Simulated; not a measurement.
# BN with one N vacancy: a line through a two-coordinate scan, part 2 of 2

One line of a two-coordinate grid on BN with one N vacancy (15 atoms in the cell, cell charge +3): shift of N14 across the path, along [-1 1 0] is varied, at path of N14 from its site (0) to the vacancy (1), 2.318 Å = −0.125.

DFT LDA, scalar-relativistic, plane waves, PAW. The steps go on from the part before.

## 5. Point (−0.125, −0.250 Å)

The input, input.yaml:

```yaml
crystal:
  lattice:
    - [0.0, 0.0, -5.0414929705]
    - [-4.366750825, 0.0, -2.5207464853]
    - [0.0, 4.366750825, -2.5207464853]
  atoms:
    - { symbol: B, position: [0.9240566984, 0.8259433016, 0.8259433016] }
    - { symbol: B, position: [0.4240566984, 0.8259433016, 0.8259433016] }
    - { symbol: B, position: [0.5, 0.6740566984, 0.3259433016] }
    - { symbol: B, position: [0.0, 0.6740566984, 0.3259433016] }
    - { symbol: B, position: [0.5, 0.3259433016, 0.6740566984] }
    - { symbol: B, position: [0.0, 0.3259433016, 0.6740566984] }
    - { symbol: B, position: [0.5759433016, 0.1740566984, 0.1740566984] }
    - { symbol: B, position: [0.0759433016, 0.1740566984, 0.1740566984] }
    - { symbol: "N", position: [0.75, 0.1877092656, 0.8122907344] }
    - { symbol: "N", position: [0.3122907344, 0.6877092656, 0.6877092656] }
    - { symbol: "N", position: [0.8122907344, 0.6877092656, 0.6877092656] }
    - { symbol: "N", position: [0.6877092656, 0.3122907344, 0.3122907344] }
    - { symbol: "N", position: [0.1877092656, 0.3122907344, 0.3122907344] }
    - { symbol: "N", position: [0.2904824324, 0.7248809855, 0.1941541496] }
    - { symbol: "N", position: [0.75, 0.8122907344, 0.1877092656] }
total_charge: 3
basis:
  ecutwfc: 420
kpoints:
  mp_grid: { grid: [6, 6, 6] }
hamiltonian:
  xc: lda
  pseudopotentials: { kind: paw, paw: { folder: soft_1 } }
scf:
  occupations: { method: gaussian, width: 0.05 }
output:
  forces: true
  stress: true
  eigenvalues: true
  write_density: true
  write_potential: true
  elf: true
  volumetric_format: npy
```

Started as:

```bash
$ dft run input.yaml --threads 4 --pin off --max-ram 8192MiB --backend cpu --events-out ev --progress --plain --runs-dir out
```

The program printed:

```text
Warning: <dir> the record states the generating functional pbe (its physics header spells it `PBE`), which answers neither for hamiltonian.xc's functional nor for the lda family's — results may be inconsistent (PPs are generated against a specific XC)
Warning: <dir> the record states the generating functional pbe (its physics header spells it `PBE`), which answers neither for hamiltonian.xc's functional nor for the lda family's — results may be inconsistent (PPs are generated against a specific XC)
Warning: RAYON_NUM_THREADS=4 ignored (pool sized by the plan → 4); use --threads N
[... 7 set-up lines as earlier in the session ...]
Crystal: 15 atoms, lattice volume = 96.134 Å³
Basis set: ecut = 420 eV, 1945 PW (Γ)
Bands: 43, of which v1, the nominal top of the filled ones, is band 28 counted from 1 (27 counted from 0)
[... 2 set-up lines as earlier in the session ...]
k-points: 68 of 216 (time reversal used)
[... 10 set-up lines as earlier in the session ...]
SCF iter   1: F=—  HF=-3872.765637 eV  |F-HF|=—  |Δ(HF+E_count)|=         —  Δρ=2.11e-1  dr2=5.16e1  ethr=3.10e-3  ⟨swp⟩=6.0  Hψ=12028  notcnv=0  defer=378
preconditioner: auto → Resta (q_TF=auto, 2.493 Å⁻¹)  ε∞=3.8  [insulator: Δε(μ)=0.819 eV  Ē_g=16.940 eV  σ=0.050 eV  W_gap=1.00  n_scr=18 (ndim 8)  ℏωp=28.3 eV  f_vac=0.000  D(μ)=0.00/eV (n_scr^D=0)  ε∞_Penn≈3.8]
SCF iter   2: F=—  HF=-3858.929946 eV  |F-HF|=—  |Δ(HF+E_count)|=    1.38e1  Δρ=7.85e-2  dr2=4.19e0  ethr=3.10e-3  ⟨swp⟩=3.4  Hψ=6715  notcnv=0  defer=728
preconditioner: auto → Kerker (q_TF=auto, 2.493 Å⁻¹)  [metal: Δε(μ)=0.032 eV  Ē_g=15.485 eV  σ=0.050 eV  W_gap=0.35  n_scr=18 (ndim 8)  ℏωp=28.3 eV  f_vac=0.000  D(μ)=1.18/eV (n_scr^D=4)]
SCF iter   3: F=—  HF=-3858.017330 eV  |F-HF|=—  |Δ(HF+E_count)|=   9.13e-1  Δρ=4.16e-2  dr2=1.38e0  ethr=3.10e-3  ⟨swp⟩=2.7  Hψ=4115  notcnv=0  defer=713
SCF iter   4: F=—  HF=-3857.565240 eV  |F-HF|=—  |Δ(HF+E_count)|=   4.52e-1  Δρ=8.38e-3  dr2=7.64e-2  ethr=2.47e-3  ⟨swp⟩=3.1  Hψ=4567  notcnv=0  defer=706
SCF iter   5: F=—  HF=-3857.543515 eV  |F-HF|=—  |Δ(HF+E_count)|=   2.17e-2  Δρ=1.86e-3  dr2=4.33e-3  ethr=1.36e-4  ⟨swp⟩=3.3  Hψ=4874  notcnv=0  defer=700
SCF iter   6: F=—  HF=-3857.542641 eV  |F-HF|=—  |Δ(HF+E_count)|=   8.74e-4  Δρ=3.43e-4  dr2=1.90e-4  ethr=7.74e-6  ⟨swp⟩=2.0  Hψ=4139  notcnv=0  defer=700
SCF iter   7: F=—  HF=-3857.542604 eV  |F-HF|=—  |Δ(HF+E_count)|=   3.69e-5  Δρ=1.17e-4  dr2=2.03e-5  ethr=3.39e-7  ⟨swp⟩=2.8  Hψ=4097  notcnv=0  defer=700
SCF iter   8: F=—  HF=-3857.542603 eV  |F-HF|=—  |Δ(HF+E_count)|=   1.52e-6  Δρ=2.59e-5  dr2=9.72e-7  ethr=3.62e-8  ⟨swp⟩=2.9  Hψ=4484  notcnv=0  defer=700
SCF iter   9: F=-3857.542602 eV  HF=-3857.542602 eV  |F-HF|=2.64e-8  |Δ(HF+E_count)|=   2.28e-7  Δρ=6.39e-6  dr2=4.71e-8  ethr=1.79e-10  ⟨swp⟩=18.0  Hψ=25042  notcnv=0
SCF 1 converged in 9 iterations: F = -3857.542602 eV  dr2 = 4.71e-8
SCF converged after 9 iterations
Free energy (F): -3857.542602 eV
Harris-Foulkes:  -3857.542602 eV  (|F-HF|=2.64e-8)
Internal energy: -3857.539334 eV  (E = F + TS)
E sigma→0 (E₀):  -3857.540968 eV
Entropy (-TS):   -0.003268 eV (-0.218 meV/atom)
Fermi energy:    8.667098 eV
--- Per-component energies (eV) ---
  E_band       = 94.439037
  E_kinetic    = 1250.916481
  E_local      = -1444.375271  (includes V_loc(G=0)·N_el)
  E_nonlocal   = 314.744606
  E_hartree    = 466.552080
  E_xc         = -638.986911
  E_vxc        = -788.832519  (∫ρ·V_xc dr)
  E_paw        = -1407.365703  (= ΣΔE_a)
  E_vpaw       = -171.126028  (= ΣTr[D̂ρ^β])
  E_aug_tail   = 0.005777  (compensation charges beyond the density's cutoff)
  E_ewald      = -2399.957374
  E_core_change = 0.926982  (= ΣΔE_core)
  E_smearing   = -0.003268  (= −TS)
  E_closure    = -0.000000  (closes the sum)
  E_deformation_potential = 57.860399  (in the stress; not in F)
  Σ components = -3857.542602   (vs F -3857.542602, Δ=0.00e0)
--- Forces (eV/Å), atoms counted from 1 ---
  atom   1  B     -0.40888997    -0.64026548     0.00000000
  atom   2  B      3.86361989     1.47342581     0.00000000
  atom   3  B      0.32694223     0.80575986    -2.66365634
  atom   4  B      0.32694223     0.80575986     2.66365634
  atom   5  B     -1.34561987    -1.01655144    -3.30252886
  atom   6  B     -1.34561987    -1.01655144     3.30252886
  atom   7  B      0.18527836    -0.53296182     0.00000000
  atom   8  B     -0.77061429     2.37297044    -0.00000000
  atom   9  N      0.20718051     0.09987269     0.00000000
  atom  10  N     -0.59397812     1.14274460     0.29312785
  atom  11  N     -0.59397812     1.14274460    -0.29312785
  atom  12  N      3.03173690    -0.41369914    -0.60742623
  atom  13  N      3.03173690    -0.41369914     0.60742623
  atom  14  N     -6.28002671    -4.61272047    -0.00000000
  atom  15  N      0.36529796     0.80310128    -0.00000000
  max |Σ_I F_I| component: 6.98e-5 eV/Å
--- Stress (GPa, compression-positive) ---
       18.605165       0.089034      -0.000000
        0.089034      16.400515       0.000000
       -0.000000       0.000000      26.688769
  P = ⅓ Tr σ = 20.5648 GPa (205.648 kbar)
--- Band table (eV; the first three rows and the last of 68) ---
  k-point 0: bands = ["-10.0555", "-6.4266", "-6.3734", "-6.2010", "-5.6801", "-5.0834", "-4.9464", "-0.3489", "-0.3299", "-0.1816", "0.5729", "1.1283", "1.1669", "2.6974", "3.3121", "4.2811", "4.5541", "4.8814", "5.0591", "6.0898", "6.5190", "6.6222", "7.3262", "7.3818", "7.6217", "8.2238", "8.5783", "8.7183", "9.8879", "13.0814", "15.3019", "15.4462", "15.8597", "16.5028", "17.3839", "17.6650", "17.6990", "18.1637", "18.2445", "18.5937", "18.8125", "19.2107", "19.2780"]
  k-point 1: bands = ["-9.9250", "-6.8947", "-6.4225", "-6.2306", "-5.6196", "-4.9527", "-4.9357", "-0.3831", "-0.1571", "0.0229", "0.8953", "1.3702", "1.4012", "2.3411", "3.1476", "4.1190", "4.4719", "4.9244", "5.5664", "6.1173", "6.3627", "6.5224", "7.1454", "7.3782", "7.4806", "8.1330", "8.1335", "8.7619", "9.5493", "12.9703", "14.8981", "15.2911", "15.8930", "16.7638", "17.5806", "17.8022", "17.8223", "18.2420", "18.5564", "18.8133", "18.9924", "19.1762", "19.5235"]
  k-point 2: bands = ["-9.5621", "-7.7557", "-6.5125", "-6.1601", "-5.5603", "-4.9415", "-4.9246", "-0.1689", "0.2339", "0.3327", "1.2554", "1.5616", "1.8654", "2.4081", "3.3094", "3.3781", "4.5862", "5.1184", "5.4331", "5.6495", "6.3143", "6.3726", "6.9360", "7.2298", "7.4715", "7.7245", "7.9797", "8.3806", "9.3543", "12.4649", "14.1931", "15.0368", "15.9513", "17.0382", "17.8913", "18.1720", "18.3588", "18.3769", "18.9945", "19.3175", "19.5125", "19.7107", "19.7141"]
  k-point 67: bands = ["-8.6384", "-8.2786", "-7.4981", "-6.6582", "-5.3040", "-4.9749", "-4.7670", "0.6278", "0.8349", "1.2031", "1.2623", "1.9978", "2.1997", "2.9523", "3.5348", "3.6886", "4.1436", "4.3066", "4.5792", "5.3199", "5.8412", "6.0645", "6.2654", "6.7483", "7.5062", "7.5574", "7.9427", "8.2037", "9.2103", "12.5932", "12.8721", "14.2335", "15.9012", "17.7992", "18.1324", "18.3726", "18.7162", "19.1295", "19.3586", "19.7205", "19.7857", "20.1689", "20.5692"]
```

Run time: 21 s. Hardware: 4 threads of Arm Neoverse N1, shared host; peak memory 0.5 GiB.

The maps below are laid out on this run's own conventional cell (a, b, c = 8.734, 5.041, 6.176 Å).

Density in a lattice plane of the grid's cell (edges 8.73 and 6.18 Å, at 0.000 of the third edge), which holds B and N.

Values in e/Å³, 8 rows by 12 columns:
```
0.24 0.62 0.29 0.21 0.24 0.10 0.24 0.62 0.29 0.21 0.24 0.10
3.05 2.14 0.66 0.64 0.20 0.32 3.04 2.14 0.66 0.64 0.20 0.32
3.12 0.83 0.54 0.25 0.15 1.90 3.12 0.83 0.54 0.25 0.15 1.90
0.50 1.15 0.40 0.07 0.43 1.20 0.50 1.15 0.40 0.07 0.43 1.20
3.14 1.91 0.15 0.23 0.56 0.83 3.15 1.91 0.15 0.23 0.56 0.83
3.04 0.32 0.18 0.55 0.70 2.12 3.05 0.32 0.18 0.56 0.70 2.12
0.24 0.10 0.24 0.22 0.30 0.61 0.24 0.10 0.23 0.22 0.30 0.61
0.07 0.12 0.11 0.07 0.11 0.11 0.07 0.12 0.11 0.07 0.11 0.11
```
Columns run along the first of these edges and rows up along the second, over one cell in 12 and 8 even steps from the bottom left corner. Atoms in the plane (fractional): B at (0.17, 0.67), B at (0.67, 0.67), B at (0.83, 0.33), B at (0.33, 0.33), N at (1.00, 0.69), N at (0.50, 0.69), N at (1.00, 0.31), N at (0.50, 0.31).

ELF in the same plane.

Ten even steps from ' ' (0.01) to '@' (0.89):
```
  ..::--::..    ..        ..::--::..    ..      
==######++--::::::    ..==######++--::::::    ..
%%**##@@**::::--..  ..**%%**##@@**::::--..  ..**
..--@@@@..  ::::  ..**##..--@@@@..  ::::  ..**##
--@@%%..  ..::    ==##----@@%%..  ..::    ==##--
##++======::    --%%@@%%##++======::    --%%@@%%
::**@@@@++..  ::##@@@@**::**@@@@++..  ::##@@@@**
##%%@@##--  ..==##**==++##%%@@##--  ..==##**==++
----##++....--::  ..%%@@----##++....--::  ..%%@@
..##**....==--  ..@@@@--..##**....==--  ..@@@@--
%%**..  --**----##@@##**%%**..  --**==--##@@##**
==..  ..====--==****####==..  ..====--==****####
      ..........::--::..      ..........::--::..
                                                
```
Columns run along the first of these edges and rows up along the second, over one cell in 24 and 14 even steps from the bottom left corner. Atoms in the plane (fractional): B at (0.17, 0.67), B at (0.67, 0.67), B at (0.83, 0.33), B at (0.33, 0.33), N at (1.00, 0.69), N at (0.50, 0.69), N at (1.00, 0.31), N at (0.50, 0.31).

Both are smooth fields of the valence electrons: close to the nuclei they are not physical.

Maxima of ELF outside the ion cores: 0.94 on the N–B line, 0.7 Å from N; 0.79 on the B–B line, 1.0 Å from B.

## 6. Changing settings: basis.precision f64, mp_grid.shift [0.5, 0.5, 0.5], occupations.method fermi_dirac, occupations.width 0.01, eigensolver.kind davidson

Changes to input.yaml since step 5:

```diff
@@ -24,4 +24,5 @@
   ecutwfc: 420
+  precision: f64
 kpoints:
-  mp_grid: { grid: [6, 6, 6] }
+  mp_grid: { grid: [6, 6, 6], shift: [0.5, 0.5, 0.5] }
 hamiltonian:
@@ -30,10 +31,7 @@
 scf:
-  occupations: { method: gaussian, width: 0.05 }
+  occupations: { method: fermi_dirac, width: 0.01 }
+  eigensolver: { kind: davidson }
 output:
   forces: true
+  eigenvalues: true
   stress: true
-  eigenvalues: true
-  write_density: true
-  write_potential: true
-  elf: true
-  volumetric_format: npy
```

Started as:

```bash
$ dft run input.yaml --threads 4 --pin off --max-ram 8192MiB --backend cpu --events-out ev --progress --plain --runs-dir out
```

The program printed, shortened:

```text
Warning: <dir> the record states the generating functional pbe (its physics header spells it `PBE`), which answers neither for hamiltonian.xc's functional nor for the lda family's — results may be inconsistent (PPs are generated against a specific XC)
[...]
Warning: crystal.symmetry: narrowed to the stabiliser of the k-point mesh — unitary ops 2 → 1; excluded 1 operation that carries a point of the 6×6×6 mesh (shift [0.5, 0.5, 0.5]) off the mesh (the run samples exactly the mesh kpoints.mp_grid names, as under crystal.symmetry.detect: false, [...]
Warning: RAYON_NUM_THREADS=4 ignored (pool sized by the plan → 4); use --threads N
[...]
[... 1 set-up line as earlier in the session ...]
[...]
Fermi energy:    8.656741 eV
[...]
--- Forces (eV/Å), atoms counted from 1 ---
  atom   1  B     -0.39673278    -0.64363043    -0.00069367
  atom   2  B      3.82783266     1.46438583    -0.00015733
  atom   3  B      0.31916725     0.79961028    -2.65681594
  atom   4  B      0.31210074     0.79822092     2.66267997
  atom   5  B     -1.33175749    -1.01391280    -3.27670966
  atom   6  B     -1.34323467    -1.01201499     3.27615402
  atom   7  B      0.18153162    -0.53266641    -0.00316946
  atom   8  B     -0.76875563     2.34400111    -0.00346783
[...]
--- Stress (GPa, compression-positive) ---
       18.504712       0.217635       0.068615
        0.217636      16.380057       0.022814
        0.068615       0.022814      26.737177
  P = ⅓ Tr σ = 20.5406 GPa (205.406 kbar)
--- Band table (eV; the first three rows and the last of 108) ---
[...]
```

Wall time 42 s (4 threads of Arm Neoverse N1, shared host); peak memory 0.49 GiB.

```csv
run,ending,energy change,pressure (GPa),gap (eV),force (eV/Å),cycles,time
step 5,converged,0,20.6,0.00,7.79,9,21 s
variant,converged,-0.2 meV/atom (σ→0),20.5,0.00,7.78,9,42 s
```

Changing the arithmetic precision, k-point mesh, smearing and solver hardly moves the energy: -0.2 meV/atom.

## 7. Grid point (−0.125, −0.125 Å)

Changes to input.yaml since step 5:

```diff
@@ -19,3 +19,3 @@
     - { symbol: "N", position: [0.1877092656, 0.3122907344, 0.3122907344] }
-    - { symbol: "N", position: [0.2904824324, 0.7248809855, 0.1941541496] }
+    - { symbol: "N", position: [0.2702412162, 0.7451222018, 0.2143953658] }
     - { symbol: "N", position: [0.75, 0.8122907344, 0.1877092656] }
```

Started as:

```bash
$ dft run input.yaml --threads 4 --pin off --max-ram 8192MiB --backend cpu --events-out ev --progress --plain --runs-dir out
```

The program printed, shortened:

```text
Warning: <dir> the record states the generating functional pbe (its physics header spells it `PBE`), which answers neither for hamiltonian.xc's functional nor for the lda family's — results may be inconsistent (PPs are generated against a specific XC)
[...]
Warning: RAYON_NUM_THREADS=4 ignored (pool sized by the plan → 4); use --threads N
[...]
[... 4 set-up lines as earlier in the session ...]
[...]
  atom   2  B      3.61163583     1.14354411     0.00000000
  atom   3  B      0.47837651     0.89235230    -3.06125560
  atom   4  B      0.47837651     0.89235230     3.06125560
  atom   5  B     -1.23480438    -1.04087824    -3.21994470
  atom   6  B     -1.23480438    -1.04087824     3.21994470
  atom   7  B     -0.10265515    -0.50434483     0.00000000
  atom   8  B     -0.24957909     2.79729827    -0.00000000
[...]
--- Stress (GPa, compression-positive) ---
       17.603049       0.385798      -0.000000
        0.385796      16.208322       0.000000
       -0.000000       0.000000      28.361124
  P = ⅓ Tr σ = 20.7242 GPa (207.242 kbar)
--- Band table (eV; the first three rows and the last of 68) ---
[...]
```

Wall time 22 s (4 threads of Arm Neoverse N1, shared host); peak memory 0.5 GiB.

## 8. Grid point (−0.125, 0.000 Å)

Changes to input.yaml since step 7:

```diff
@@ -19,3 +19,3 @@
     - { symbol: "N", position: [0.1877092656, 0.3122907344, 0.3122907344] }
-    - { symbol: "N", position: [0.2702412162, 0.7451222018, 0.2143953658] }
+    - { symbol: "N", position: [0.25, 0.765363418, 0.234636582] }
     - { symbol: "N", position: [0.75, 0.8122907344, 0.1877092656] }
@@ -35,5 +35 @@
   eigenvalues: true
-  write_density: true
-  write_potential: true
-  elf: true
-  volumetric_format: npy
```

Started as:

```bash
$ dft run input.yaml --threads 4 --pin off --max-ram 8192MiB --backend cpu --events-out ev --progress --plain --runs-dir out
```

The program printed, shortened:

```text
Warning: <dir> the record states the generating functional pbe (its physics header spells it `PBE`), which answers neither for hamiltonian.xc's functional nor for the lda family's — results may be inconsistent (PPs are generated against a specific XC)
[...]
Warning: RAYON_NUM_THREADS=4 ignored (pool sized by the plan → 4); use --threads N
[...]
[... 4 set-up lines as earlier in the session ...]
[...]
  atom   2  B      3.25933897     0.48054988     0.00000000
  atom   3  B      0.72300404     0.72300404    -3.18795984
  atom   4  B      0.72300404     0.72300404     3.18795984
  atom   5  B     -1.11722024    -1.11722025    -3.18783335
  atom   6  B     -1.11722025    -1.11722024     3.18783335
  atom   7  B     -0.35808249    -0.46927990     0.00000000
  atom   8  B      0.48054988     3.25933897    -0.00000000
[...]
--- Stress (GPa, compression-positive) ---
       16.721115       0.557524      -0.000000
        0.557524      16.721115       0.000000
       -0.000000       0.000000      28.929854
  P = ⅓ Tr σ = 20.7907 GPa (207.907 kbar)
--- Band table (eV; the first three rows and the last of 46) ---
[...]
```

It took 12 s on 4 threads of Arm Neoverse N1, shared host; peak memory 0.43 GiB.

## 9. Changing settings: mp_grid.grid [4, 4, 4], ecutwfc left out

Changes to input.yaml since step 8:

```diff
@@ -22,6 +22,4 @@
 total_charge: 3
-basis:
-  ecutwfc: 420
 kpoints:
-  mp_grid: { grid: [6, 6, 6] }
+  mp_grid: { grid: [4, 4, 4] }
 hamiltonian:
@@ -33,3 +31,3 @@
   forces: true
+  eigenvalues: true
   stress: true
-  eigenvalues: true
```

Started as:

```bash
$ dft run input.yaml --threads 4 --pin off --max-ram 8192MiB --backend cpu --events-out ev --progress --plain --runs-dir out
```

The program printed, shortened:

```text
Warning: <dir> the record states the generating functional pbe (its physics header spells it `PBE`), which answers neither for hamiltonian.xc's functional nor for the lda family's — results may be inconsistent (PPs are generated against a specific XC)
[...]
Warning: RAYON_NUM_THREADS=4 ignored (pool sized by the plan → 4); use --threads N
[...]
[... 4 set-up lines as earlier in the session ...]
[...]
  atom   2  B      3.39706206     0.54802658     0.00000000
  atom   3  B      0.73147979     0.73147979    -3.17394177
  atom   4  B      0.73147979     0.73147979     3.17394177
  atom   5  B     -1.15479016    -1.15479016    -3.30127057
  atom   6  B     -1.15479016    -1.15479016     3.30127057
  atom   7  B     -0.30239015    -0.50216500     0.00000000
  atom   8  B      0.54802658     3.39706206    -0.00000000
[...]
--- Stress (GPa, compression-positive) ---
       16.787443       0.700891      -0.000000
        0.700891      16.787443       0.000000
       -0.000000       0.000000      29.058977
  P = ⅓ Tr σ = 20.8780 GPa (208.780 kbar)
--- Band table (eV; the first three rows and the last of 18) ---
[...]
```

Run time: 4.7 s. Hardware: 4 threads of Arm Neoverse N1, shared host; peak memory 0.36 GiB.

```csv
run,ending,energy change,pressure (GPa),gap (eV),force (eV/Å),cycles,time
step 8,converged,0,20.8,0.00,8.81,9,12 s
variant,converged,+1.1 meV/atom,20.9,0.00,8.92,10,4.7 s
```

Changing the k-point mesh moves the energy by +1.1 meV/atom, and the largest force goes from 8.81 to 8.92 eV/Å. Sampling errors of the energy have no fixed sign. Cost: 10 SCF cycles against 9, 4.7 s against 12 s.

## 10. The line in numbers

What follows sums up all 2 parts.

```
shift of N14 across the path, along [-1 1 0] (Å)  step  energy (eV)  slope (eV per Å)  pressure (GPa)  largest force on an atom (eV/Å)
                                          −0.500     3          0.8              −5.2           20.44                             7.37
                                          −0.375     4         0.34              −2.9           20.42                             7.18
                                          −0.250     5         0.09              −1.2           20.57                             7.79
                                          −0.125     7        0.008              −0.2           20.72                             8.51
                                           0.000     8          0.0               0.0           20.79                             8.81
                                           0.125     –        0.008               0.2           20.72                             8.51
                                           0.250     –         0.09               1.2           20.57                             7.79
                                           0.375     –         0.34               2.9           20.42                             7.18
                                           0.500     –          0.8               5.2           20.44                             7.37
```

Energies count from the lowest point of the line. Rows without a step come from runs not printed here or follow by symmetry. Slopes come from the forces (and the stress, where the cell changes), not from differences of energies.

```csv
run,outcome
"step 6, run with basis.precision f64, mp_grid.shift [0.5, 0.5, 0.5], occupations.method fermi_dirac, occupations.width 0.01, eigensolver.kind davidson (against step 5)",-0.2 meV/atom
"step 9, run with mp_grid.grid [4, 4, 4], ecutwfc left out (against step 8)",+1.1 meV/atom; the largest force goes from 8.81 to 8.92 eV/Å
```

**Reading.** Along the line the energy is lowest at 0.000 Å. The highest point computed, at −0.500 Å, lies 0.8 eV above the lowest. This is one cut through a surface in two coordinates; the map's lowest point lies off it. The cell is charged and small, and no correction for images or background is made. The final runs have no spin polarisation, so no magnetic state was tried and one may lie lower.
